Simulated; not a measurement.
# TiBr2F: a trial structure relaxed, part 2 of 3

Aim: relax a trial structure of TiBr2F and see where it ends.

DFT PBE, scalar-relativistic, plane waves, PAW.

## Step 3: Rough relaxation on the coarse mesh

File input.yaml:

```yaml
crystal:
  lattice:
    - [4.15507363, 0.0, 0.0]
    - [0.0, 4.15507363, 0.0]
    - [0.0, 0.0, 5.67007484]
  atoms:
    - { symbol: Ti, position: [0.0, 0.0, 0.0], spin: 1.0 }
    - { symbol: Br, position: [0.0, 0.0, 0.5] }
    - { symbol: Br, position: [0.5, 0.5, 0.0] }
    - { symbol: F, position: [0.5, 0.5, 0.5] }
basis:
  ecutwfc: 420
kpoints:
  mp_grid: { grid: [4, 4, 4] }
hamiltonian:
  xc: pbe
scf:
  occupations: { method: gaussian, width: 0.1 }
  lower_state_search: "off"
output:
  forces: true
  stress: true
  eigenvalues: true
  populations: true
magnetization:
  spin_polarized: true
relax:
  adjacent_minimum: "off"
  f_tol: 0.04
  max_steps: 70
  cell: { stress_tol: 0.4 }
```

On the command line:

```
$ dft run input.yaml --threads 1 --pin off --max-ram 2560MiB --backend cpu --events-out ev --progress --plain --runs-dir out
```

Log:

```text
Warning: RAYON_NUM_THREADS=1 ignored (pool sized by the plan → 1); use --threads N
Engine: dft, x86_64-unknown-linux-gnu
Pseudopotentials: kind: paw
Pseudopotential: Ti, paw, valence charge 12, recommended cutoff 420 eV (normal), Ti.paw
Pseudopotential: Br, paw, valence charge 7, recommended cutoff 420 eV (normal), Br.paw
Pseudopotential: F, paw, valence charge 7, recommended cutoff 420 eV (normal), F.paw
Functional definition: PBE
  parameter kappa = 0.804
  parameter beta = 0.06672455060314922
  exchange = pbe_x(kappa = kappa, mu = beta*pi^2/3)
  correlation = pbe_c(beta = beta)
Crystal: 4 atoms, lattice volume = 97.892 Å³
Basis set: ecut = 420 eV, 1891 PW (Γ), exchange–correlation on 60×60×80 points (8 copies of the dense FFT grid, shifted against one another)
Bands: 21, of which v1, the nominal top of the filled ones, is band 17 counted from 1 (16 counted from 0)
Symmetry: 16 space group operations
Space group: P4/mmm (ITA 123), of the structure as read, at distance tolerance 4.6e-5 Å
Magnetic group: BNS 123.339 (UNI 999), of the structure as read, at distance tolerance 4.6e-5 Å
k-points: 18 of 64
Non-local potential: Ti, projectors of the file, l = 0: 3, l = 1: 2, l = 2: 3, l = 3: 1
Non-local potential: Br, projectors of the file, l = 0: 2, l = 1: 2, l = 2: 2
Non-local potential: F, projectors of the file, l = 0: 2, l = 1: 2, l = 2: 1
PAW form: soft (Blöchl's): semilocal exchange-correlation on the pseudo side does not see the compensation charge
PAW one-centre angular grid: Ti, 590 points (default); XC on 64 Gauss nodes
PAW one-centre angular grid: Br, 110 points (default); XC on 64 Gauss nodes
PAW one-centre angular grid: F, 110 points (default); XC on 64 Gauss nodes
Starting moments: Σ|m| = 1 μB on 1 of 4 sites
Initial wavefunctions: pseudopotential atomic-orbital guess
Functional: x = pbe(κ = 0.804, μ = 0.2195149727645171), c = pbe(β = 0.06672455060314922)
SCF iter   1: F=—  HF=-8915.054155 eV  |F-HF|=—  |Δ(HF+E_count)|=         —  Δρ=3.26e-1 (↑2.96e-1 ↓3.26e-1)  dr2=7.11e2  dr2_m=3.74e-1  M=0.388 μB ∫|m|=0.403 μB  β_m=0.30  ethr=3.10e-3  ⟨swp⟩=5.6  Hψ=3811  notcnv=0
preconditioner: auto → Kerker (q_TF=auto, 2.276 Å⁻¹)  [metal: Δε(μ)=0.021 eV  Ē_g=7.940 eV  σ=0.100 eV  W_gap=0.12  n_scr=20 (ndim 8)  ℏωp=18.8 eV  f_vac=0.000  D(μ)=7.63/eV (n_scr^D=98)]
spin=Collinear: Kerker preconditioning applied to the charge; magnetization (m = ρ↑ − ρ↓) channel mixes plain (no charge-response kernel on spin).
SCF iter   2: F=—  HF=-8893.145307 eV  |F-HF|=—  |Δ(HF+E_count)|=    2.19e1  Δρ=1.46e-1 (↑1.46e-1 ↓1.21e-1)  dr2=6.36e1  dr2_m=3.43e-1  M=0.104 μB ∫|m|=0.110 μB  β_m=0.30  ethr=3.10e-3  ⟨swp⟩=7.3  Hψ=3352  notcnv=0  defer=7
SCF iter   3: F=—  HF=-8881.339151 eV  |F-HF|=—  |Δ(HF+E_count)|=    1.18e1  Δρ=9.32e-2 (↑9.32e-2 ↓7.70e-2)  dr2=3.17e1  dr2_m=1.24e-1  M=0.186 μB ∫|m|=0.203 μB  β_m=0.30  ethr=3.10e-3  ⟨swp⟩=4.5  Hψ=2170  notcnv=0  defer=9
SCF iter   4: F=—  HF=-8873.519491 eV  |F-HF|=—  |Δ(HF+E_count)|=    7.82e0  Δρ=2.02e-2 (↑2.02e-2 ↓1.97e-2)  dr2=3.05e0  dr2_m=6.84e-3  M=0.370 μB ∫|m|=0.517 μB  β_m=1.00  ethr=3.10e-3  ⟨swp⟩=6.1  Hψ=6521  notcnv=0
automatic band count: the SCF goes on with 25 bands, as 21 were too few: the levels above may hold too much charge
SCF iter   5: F=—  HF=-8873.425650 eV  |F-HF|=—  |Δ(HF+E_count)|=   9.38e-2  Δρ=2.04e-2 (↑1.43e-2 ↓2.04e-2)  dr2=2.14e0  dr2_m=1.28e-2  M=0.475 μB ∫|m|=0.747 μB  β_m=1.00  ethr=3.10e-3  ⟨swp⟩=1.4  Hψ=1228  notcnv=0
SCF iter   6: F=—  HF=-8874.549680 eV  |F-HF|=—  |Δ(HF+E_count)|=    1.12e0  Δρ=1.38e-1 (↑1.38e-1 ↓8.42e-2)  dr2=8.29e1  dr2_m=1.24e0  M=1.737 μB ∫|m|=2.303 μB  β_m=1.00  ethr=3.10e-3  ⟨swp⟩=2.0  Hψ=1200  notcnv=0
SCF iter   7: F=—  HF=-8873.461339 eV  |F-HF|=—  |Δ(HF+E_count)|=    1.09e0  Δρ=2.58e-2 (↑2.58e-2 ↓1.25e-2)  dr2=1.58e0  dr2_m=1.34e-1  M=0.991 μB ∫|m|=1.759 μB  β_m=0.30  ethr=3.10e-3  ⟨swp⟩=2.1  Hψ=1700  notcnv=0  defer=57
SCF iter   8: F=—  HF=-8873.637441 eV  |F-HF|=—  |Δ(HF+E_count)|=   1.76e-1  Δρ=2.84e-2 (↑2.84e-2 ↓1.41e-2)  dr2=2.50e0  dr2_m=1.03e-1  M=0.997 μB ∫|m|=1.626 μB  β_m=0.30  ethr=3.10e-3  ⟨swp⟩=2.0  Hψ=1197  notcnv=0  defer=56
Mixer restart at iter 8: flushing history
spin-set hold released at iteration 8 (site moments contracting): the magnetisation degrees of freedom join the quasi-Newton model from the next iteration; the mixer history was flushed
SCF iter   9: F=—  HF=-8873.818427 eV  |F-HF|=—  |Δ(HF+E_count)|=   1.81e-1  Δρ=7.04e-2 (↑7.04e-2 ↓2.79e-2)  dr2=1.34e1  dr2_m=7.26e-1  M=2.049 μB ∫|m|=3.200 μB  β_m=0.14  ethr=3.10e-3  ⟨swp⟩=2.0  Hψ=1255  notcnv=0  defer=55  recentre
SCF iter  10: F=—  HF=-8873.560747 eV  |F-HF|=—  |Δ(HF+E_count)|=   2.58e-1  Δρ=1.81e-2 (↑1.81e-2 ↓1.15e-2)  dr2=1.23e0  dr2_m=4.79e-2  M=1.000 μB ∫|m|=1.850 μB  β_m=0.03  ethr=3.10e-3  ⟨swp⟩=2.0  Hψ=1379  notcnv=0  defer=61
SCF iter  11: F=—  HF=-8873.519830 eV  |F-HF|=—  |Δ(HF+E_count)|=   4.09e-2  Δρ=8.58e-3 (↑6.96e-3 ↓8.58e-3)  dr2=1.75e-1  dr2_m=3.19e-2  M=1.035 μB ∫|m|=2.201 μB  β_m=0.10  ethr=3.10e-3  ⟨swp⟩=1.1  Hψ=884  notcnv=0  defer=61
SCF iter  12: F=—  HF=-8873.638909 eV  |F-HF|=—  |Δ(HF+E_count)|=   1.19e-1  Δρ=3.67e-2 (↑3.67e-2 ↓9.63e-3)  dr2=2.71e0  dr2_m=2.38e-1  M=1.512 μB ∫|m|=2.856 μB  β_m=0.05  ethr=5.30e-4  ⟨swp⟩=2.0  Hψ=1329  notcnv=0  defer=80  recentre
SCF iter  13: F=—  HF=-8873.575215 eV  |F-HF|=—  |Δ(HF+E_count)|=   6.37e-2  Δρ=1.03e-2 (↑1.03e-2 ↓9.71e-3)  dr2=5.17e-1  dr2_m=2.86e-2  M=1.008 μB ∫|m|=2.094 μB  β_m=0.11  ethr=5.30e-4  ⟨swp⟩=2.0  Hψ=1489  notcnv=0  defer=82
SCF iter  14: F=—  HF=-8873.611755 eV  |F-HF|=—  |Δ(HF+E_count)|=   3.65e-2  Δρ=1.02e-2 (↑1.02e-2 ↓1.01e-2)  dr2=4.86e-1  dr2_m=3.30e-2  M=1.012 μB ∫|m|=2.162 μB  β_m=0.09  ethr=5.30e-4  ⟨swp⟩=2.0  Hψ=1074  notcnv=0  defer=85
SCF iter  15: F=—  HF=-8873.633943 eV  |F-HF|=—  |Δ(HF+E_count)|=   2.22e-2  Δρ=1.38e-2 (↑1.38e-2 ↓1.25e-2)  dr2=8.26e-1  dr2_m=4.65e-2  M=1.009 μB ∫|m|=2.079 μB  β_m=0.08  ethr=5.30e-4  ⟨swp⟩=1.1  Hψ=816  notcnv=0  defer=85
SCF iter  16: F=—  HF=-8873.640263 eV  |F-HF|=—  |Δ(HF+E_count)|=   6.32e-3  Δρ=1.51e-2 (↑1.51e-2 ↓1.32e-2)  dr2=9.61e-1  dr2_m=5.34e-2  M=1.009 μB ∫|m|=2.045 μB  β_m=0.05  ethr=5.30e-4  ⟨swp⟩=1.0  Hψ=824  notcnv=0  defer=85
SCF iter  17: F=—  HF=-8873.636184 eV  |F-HF|=—  |Δ(HF+E_count)|=   4.08e-3  Δρ=1.30e-2 (↑1.30e-2 ↓1.18e-2)  dr2=7.01e-1  dr2_m=3.89e-2  M=1.004 μB ∫|m|=2.162 μB  β_m=0.11  ethr=5.30e-4  ⟨swp⟩=2.0  Hψ=950  notcnv=0  defer=85
SCF iter  18: F=—  HF=-8873.620957 eV  |F-HF|=—  |Δ(HF+E_count)|=   1.52e-2  Δρ=9.16e-3 (↑6.27e-3 ↓9.16e-3)  dr2=1.65e-1  dr2_m=2.61e-2  M=1.010 μB ∫|m|=2.401 μB  β_m=0.22  ethr=5.30e-4  ⟨swp⟩=1.0  Hψ=1014  notcnv=0  defer=84
SCF iter  19: F=—  HF=-8873.627580 eV  |F-HF|=—  |Δ(HF+E_count)|=   6.62e-3  Δρ=6.05e-3 (↑5.21e-3 ↓6.05e-3)  dr2=1.22e-2  dr2_m=2.11e-2  M=1.004 μB ∫|m|=2.612 μB  β_m=0.17  ethr=5.01e-4  ⟨swp⟩=1.0  Hψ=951  notcnv=0  defer=85
SCF iter  20: F=—  HF=-8873.637895 eV  |F-HF|=—  |Δ(HF+E_count)|=   1.03e-2  Δρ=4.79e-3 (↑4.37e-3 ↓4.79e-3)  dr2=6.19e-2  dr2_m=6.26e-3  M=1.000 μB ∫|m|=2.531 μB  β_m=0.37  ethr=3.70e-5  ⟨swp⟩=1.2  Hψ=842  notcnv=0  defer=85
SCF iter  21: F=—  HF=-8873.644476 eV  |F-HF|=—  |Δ(HF+E_count)|=   6.58e-3  Δρ=1.67e-3 (↑1.67e-3 ↓1.51e-3)  dr2=5.21e-3  dr2_m=1.25e-3  M=1.000 μB ∫|m|=2.652 μB  β_m=0.81  ethr=3.70e-5  ⟨swp⟩=2.0  Hψ=1184  notcnv=0  defer=85
SCF iter  22: F=—  HF=-8873.645057 eV  |F-HF|=—  |Δ(HF+E_count)|=   5.81e-4  Δρ=6.14e-4 (↑6.14e-4 ↓2.05e-4)  dr2=5.09e-4  dr2_m=9.53e-5  M=1.000 μB ∫|m|=2.704 μB  β_m=0.90  ethr=1.58e-5  ⟨swp⟩=1.9  Hψ=1101  notcnv=0  defer=85
SCF iter  23: F=—  HF=-8873.645076 eV  |F-HF|=—  |Δ(HF+E_count)|=   1.94e-5  Δρ=4.06e-4 (↑4.06e-4 ↓1.71e-4)  dr2=2.94e-4  dr2_m=1.78e-5  M=1.000 μB ∫|m|=2.702 μB  β_m=0.78  ethr=1.54e-6  ⟨swp⟩=2.0  Hψ=1303  notcnv=0  defer=86
SCF iter  24: F=—  HF=-8873.645056 eV  |F-HF|=—  |Δ(HF+E_count)|=   2.04e-5  Δρ=1.75e-4 (↑1.75e-4 ↓6.95e-5)  dr2=7.19e-5  dr2_m=3.76e-6  M=1.000 μB ∫|m|=2.694 μB  β_m=0.85  ethr=8.91e-7  ⟨swp⟩=2.1  Hψ=1086  notcnv=0  defer=86
SCF iter  25: F=—  HF=-8873.645027 eV  |F-HF|=—  |Δ(HF+E_count)|=   2.88e-5  Δρ=8.11e-5 (↑8.11e-5 ↓2.51e-5)  dr2=2.42e-5  dr2_m=1.12e-6  M=1.000 μB ∫|m|=2.697 μB  β_m=0.92  ethr=2.18e-7  ⟨swp⟩=1.9  Hψ=979  notcnv=0  defer=86
SCF iter  26: F=—  HF=-8873.645027 eV  |F-HF|=—  |Δ(HF+E_count)|=   9.43e-8  Δρ=1.70e-5 (↑1.70e-5 ↓9.40e-6)  dr2=8.85e-7  dr2_m=3.81e-8  M=1.000 μB ∫|m|=2.695 μB  β_m=0.91  ethr=7.34e-8  ⟨swp⟩=1.0  Hψ=820  notcnv=0  defer=86
SCF iter  27: F=—  HF=-8873.645027 eV  |F-HF|=—  |Δ(HF+E_count)|=   2.38e-7  Δρ=9.13e-6 (↑9.13e-6 ↓2.73e-6)  dr2=1.84e-7  dr2_m=1.57e-8  M=1.000 μB ∫|m|=2.695 μB  β_m=0.95  ethr=2.68e-9  ⟨swp⟩=2.5  Hψ=1234  notcnv=0  defer=86
iter 28 did not close the SCF: its close was put off until two iterations running show no level that it waits for move by more than its bar (scf_convergence_deferred on its scf_iter line)
SCF iter  28: F=-8873.645027 eV  HF=-8873.645027 eV  |F-HF|=1.42e-8  |Δ(HF+E_count)|=   3.90e-8  Δρ=3.06e-6 (↑3.06e-6 ↓6.31e-7)  dr2=1.86e-8  dr2_m=2.01e-9  M=1.000 μB ∫|m|=2.695 μB  β_m=0.93  ethr=3.03e-10  ⟨swp⟩=9.4  Hψ=3585  notcnv=0
iter 29 did not close the SCF: its close was put off until two iterations running show no level that it waits for move by more than its bar (scf_convergence_deferred on its scf_iter line)
SCF iter  29: F=-8873.645027 eV  HF=-8873.645027 eV  |F-HF|=1.86e-9  |Δ(HF+E_count)|=   1.11e-9  Δρ=1.24e-6 (↑1.24e-6 ↓2.82e-7)  dr2=2.41e-9  dr2_m=3.33e-10  M=1.000 μB ∫|m|=2.695 μB  β_m=0.92  ethr=5.65e-11  ⟨swp⟩=2.0  Hψ=2184  notcnv=0
SCF iter  30: F=-8873.645027 eV  HF=-8873.645027 eV  |F-HF|=7.53e-10  |Δ(HF+E_count)|=  6.55e-11  Δρ=6.07e-7 (↑6.07e-7 ↓1.19e-7)  dr2=8.87e-10  dr2_m=6.39e-11  M=1.000 μB ∫|m|=2.695 μB  ethr=7.30e-12  ⟨swp⟩=1.1  Hψ=1893  notcnv=0
SCF 1 converged in 30 iterations: F = -8873.645027 eV  dr2 = 8.87e-10
relax step   1: F+E_penalty+E_count = -8873.64502733 eV  Δ(F+E_penalty+E_count) = +0.000e0 eV  max|allowed force component| = 4.615e-29 eV/Å  Δτ_max = 0.0000 Å  P = -6.693 GPa  Ω = 97.892 Å³  (30 SCF iters, dr2 threshold 1.00e-7 eV, accepted)
[... from here on, the SCF cycles and remarks between the steps are left out ...]
relax step   2: F+E_penalty+E_count = -8874.03594074 eV  Δ(F+E_penalty+E_count) = -3.909e-1 eV  max|allowed force component| = 1.560e-29 eV/Å  Δτ_max = 0.0000 Å  P = -4.534 GPa  Ω = 89.166 Å³  energy of the carried Pulay correction = +7.799e-3 eV  (15 SCF iters, dr2 threshold 4.00e-7 eV, accepted)
relax step   3: F+E_penalty+E_count = -8874.24944110 eV  Δ(F+E_penalty+E_count) = -2.135e-1 eV  max|allowed force component| = 6.725e-29 eV/Å  Δτ_max = 0.0000 Å  P = -1.237 GPa  Ω = 82.694 Å³  energy of the carried Pulay correction = +1.409e-2 eV  (14 SCF iters, dr2 threshold 4.00e-7 eV, accepted)
relax step   4: F+E_penalty+E_count = -8874.25013025 eV  Δ(F+E_penalty+E_count) = -6.891e-4 eV  max|allowed force component| = 1.376e-29 eV/Å  Δτ_max = 0.0000 Å  P = +3.169 GPa  Ω = 79.734 Å³  energy of the carried Pulay correction = +1.716e-2 eV  (12 SCF iters, dr2 threshold 4.00e-7 eV, rejected (line search))
relax step   5: F+E_penalty+E_count = -8874.29374418 eV  Δ(F+E_penalty+E_count) = -4.430e-2 eV  max|allowed force component| = 1.874e-29 eV/Å  Δτ_max = 0.0000 Å  P = +0.042 GPa  Ω = 82.141 Å³  energy of the carried Pulay correction = +1.467e-2 eV  (14 SCF iters, accepted)
relax step   6: F+E_penalty+E_count = -8874.29687946 eV  Δ(F+E_penalty+E_count) = -3.135e-3 eV  max|allowed force component| = 1.085e-30 eV/Å  Δτ_max = 0.0000 Å  P = -0.269 GPa  Ω = 83.345 Å³  energy of the carried Pulay correction = +1.349e-2 eV  (10 SCF iters, dr2 threshold 4.00e-7 eV, accepted)
relax step   7: F+E_penalty+E_count = -8874.29767587 eV  Δ(F+E_penalty+E_count) = -7.964e-4 eV  max|allowed force component| = 1.262e-29 eV/Å  Δτ_max = 0.0000 Å  P = +0.027 GPa  Ω = 83.010 Å³  energy of the carried Pulay correction = +1.382e-2 eV  (7 SCF iters, dr2 threshold 4.00e-7 eV, accepted)
relax step   8: F+E_penalty+E_count = -8874.29243550 eV  Δ(F+E_penalty+E_count) = +5.240e-3 eV  max|allowed force component| = 1.085e-29 eV/Å  Δτ_max = 0.0000 Å  P = -0.087 GPa  Ω = 83.010 Å³  stress off target by 9.78e-2 GPa  SCF on the basis re-selected at this cell (its energy is not comparable with the rows above)  (6 SCF iters)
basis re-selected at this cell: Δ(F+E_penalty+E_count) = +5.240e-3 eV, ΔP = -0.115 GPa vs the last step (what re-selecting the basis moved, of the pressure what is left beyond the Pulay correction that the steps carried, after the strain that the cell walked since its last selection, with what the two solves' SCF thresholds leave and, on support functions, any second-order correction that the steps lacked; it is no measure of the basis error at this ecutwfc). The dense FFT grid was sized anew with the basis: this SCF ran on 30×30×36 points, the steps before it on 30×30×40, so part of this shift can come from that change (see relax.cell in the input reference). This SCF's stress stands 9.78e-2 GPa from its target on what of the cell is left free (relax.cell.stress_tol is 4.00e-1 GPa) and its largest allowed force component is 1.08e-29 eV/Å (relax.f_tol is 4.00e-2 eV/Å): within both
SCF converged after 6 iterations
Magnetization: 1.4833 μB (17.2417 up, 15.7583 down)
Absolute magnetization: 1.8850 μB (∫|ρ↑−ρ↓|, with the PAW one-centre terms)
Spin contamination: 0.0655 ħ² per cell (⟨S²⟩ above its minimum at these occupations)
Per-site moments (μB) at R_I (Å): [(1.2635756004654481, 1.025027295269193), (-0.10118309703814735, 1.025027295269193), (-0.04192237264966091, 1.025027295269193), (-0.01720807520171664, 1.025027295269193)]
Free energy (F): -8874.292435 eV
Harris-Foulkes:  -8874.292435 eV  (|F-HF|=2.73e-11)
Internal energy: -8874.287209 eV  (E = F + TS)
E sigma→0 (E₀):  -8874.289822 eV
Entropy (-TS):   -0.005226 eV (-1.307 meV/atom)
Fermi energy:    6.490377 eV
--- Per-component energies (eV) ---
  E_band       = -266.759012
  E_kinetic    = 741.443946
  E_local      = -2091.056061  (includes V_loc(G=0)·N_el)
  E_nonlocal   = 225.765825
  E_hartree    = 773.113706
  E_xc         = -703.404396
  E_vxc        = -427.678148  (∫ρ·V_xc dr)
  E_paw        = -5742.502796  (= ΣΔE_a)
  E_vpaw       = -261.464162  (= ΣTr[D̂ρ^β])
  E_aug_tail   = 0.002151  (compensation charges beyond the density's cutoff)
  E_ewald      = -2077.649584
  E_smearing   = -0.005226  (= −TS)
  E_closure    = -0.000000  (closes the sum)
  Σ components = -8874.292435   (vs F -8874.292435, Δ=0.00e0)
--- Forces (eV/Å), atoms counted from 1 ---
  atom   1  Ti     0.00000000     0.00000000     0.00000000
  atom   2  Br     0.00000000     0.00000000     0.00000000
  atom   3  Br     0.00000000     0.00000000     0.00000000
  atom   4  F      0.00000000     0.00000000     0.00000000
  max |Σ_I F_I| component: 1.97e-29 eV/Å
--- Stress (GPa, compression-positive) ---
       -0.097847       0.000000       0.000000
        0.000000      -0.097847       0.000000
        0.000000       0.000000      -0.066067
  P = ⅓ Tr σ = -0.0873 GPa (-0.873 kbar)
--- Band table (eV; the first three rows and the last of 36) ---
  k-point 0 ↑: bands = ["-51.7746", "-28.1312", "-28.0202", "-28.0202", "-14.1799", "-9.5045", "-8.8102", "0.8000", "2.1450", "2.1450", "2.9715", "3.9224", "3.9224", "5.1158", "5.6947", "5.6947", "6.1592", "6.1592", "6.4249", "6.6191", "6.9661", "8.2717", "12.7020", "14.5588", "16.1579"]
  k-point 1 ↑: bands = ["-51.7746", "-28.1331", "-28.0201", "-28.0201", "-14.1534", "-9.5531", "-8.7631", "0.9827", "2.3016", "2.3016", "2.5585", "3.4858", "3.4858", "5.1360", "5.4470", "5.4470", "5.8601", "6.5730", "6.6247", "6.8936", "6.8936", "10.0274", "12.9078", "14.6255", "14.9766"]
  k-point 2 ↑: bands = ["-51.7746", "-28.1350", "-28.0200", "-28.0200", "-14.1263", "-9.6165", "-8.6944", "0.7260", "2.6388", "2.6388", "2.9366", "2.9366", "3.5203", "4.1811", "5.1564", "5.3394", "5.3394", "6.6228", "6.6303", "7.4550", "7.4550", "12.5526", "13.5945", "13.6231", "13.8290"]
  k-point 17 ↓: bands = ["-50.4533", "-27.1474", "-26.5390", "-26.5390", "-14.1096", "-9.4192", "-8.7145", "1.0570", "1.5454", "1.5454", "1.9766", "1.9766", "3.7864", "4.1925", "5.6574", "5.6574", "7.7845", "7.8832", "8.3223", "8.3223", "8.8082", "13.7291", "13.7291", "13.8941", "15.7973"]
--- Relaxed structure (7 steps of the walk, 6 accepted, 1 SCFs on fresh bases) ---
  F+E_penalty+E_count = -8874.29243550 eV   max|allowed force component| = 1.085e-29 eV/Å   (the final SCF, on the basis selected at the relaxed cell)
  cell:  # Å, volume = 83.0103 Å³
    - [4.086910923865415, -1.541010123047688e-33, 0.0]
    - [-1.541010123047688e-33, 4.086910923865415, 0.0]
    - [0.0, 0.0, 4.969829310396088]
  atoms:
    - { symbol: Ti, position: [5.542690063307075e-35, -5.771277934435705e-35, 0.0] }
    - { symbol: Br, position: [1.9769455983253282e-34, -1.1859410343703174e-35, 0.49999999999999994] }
    - { symbol: Br, position: [0.5, 0.5, 0.0] }
    - { symbol: F, position: [0.5, 0.5, 0.49999999999999994] }
--- Löwdin populations: 4 sites ---
  site symbol       q [e]    m [muB]
     0     Ti     11.1876     1.6892
     1     Br      7.0020    -0.1524
     2     Br      7.0410    -0.0604
     3      F      7.6097    -0.0153
  spilling = 0.004835 (of n_electrons = 33.000000)
```

It took 3 min on 1 thread of Intel Xeon at 2.50GHz (Skylake/Cascade Lake), shared host; peak memory 0.44 GiB.

Relaxation path:

| step | energy from step 1 (eV/cell) | largest force component (eV/Å) | pressure (GPa) | volume (Å³) |
| --- | --- | --- | --- | --- |
| 1 | 0.0000 | 0.0000 | -6.69 | 97.89 |
| 2 | -0.3909 | 0.0000 | -4.53 | 89.17 |
| 3 | -0.6044 | 0.0000 | -1.24 | 82.69 |
| 4 | -0.6051 | 0.0000 | 3.17 | 79.73 |
| 5 | -0.6487 | 0.0000 | 0.04 | 82.14 |
| 6 | -0.6519 | 0.0000 | -0.27 | 83.34 |
| 7 | -0.6526 | 0.0000 | 0.03 | 83.01 |
| 8 | -0.6474 | 0.0000 | -0.09 | 83.01 |

Step 1 is the start. Step 8 repeats the geometry before it on a plane-wave basis chosen anew for that cell, so its energy need not be comparable with the rows above. Step 4 was tried and not accepted.

|  | before | after | change |
| --- | --- | --- | --- |
| a (Å) | 4.155 | 4.087 | -1.6 % |
| b (Å) | 4.155 | 4.087 | -1.6 % |
| c (Å) | 5.670 | 4.970 | -12.3 % |
| volume (Å³/atom) | 24.47 | 20.75 | -15.2 % |
| shortest distance (Å) | 2.835 | 2.485 | -12.3 % |
| space group (0.01 Å) | P4/mmm | P4/mmm | same |

The run keeps the 16 symmetry operations of the start, so it could not have lowered the symmetry.

Per atom:

```csv
atom,moment in the atom's sphere (μB),Löwdin electrons
Ti1,1.26,11.19
Br2,-0.10,7.00
Br3,-0.04,7.04
F4,-0.02,7.61
```

The Löwdin counts miss 0.16 of the 33 electrons, which the atomic orbitals do not span, so they are no charges.

(Continued in part 3 of 3.)
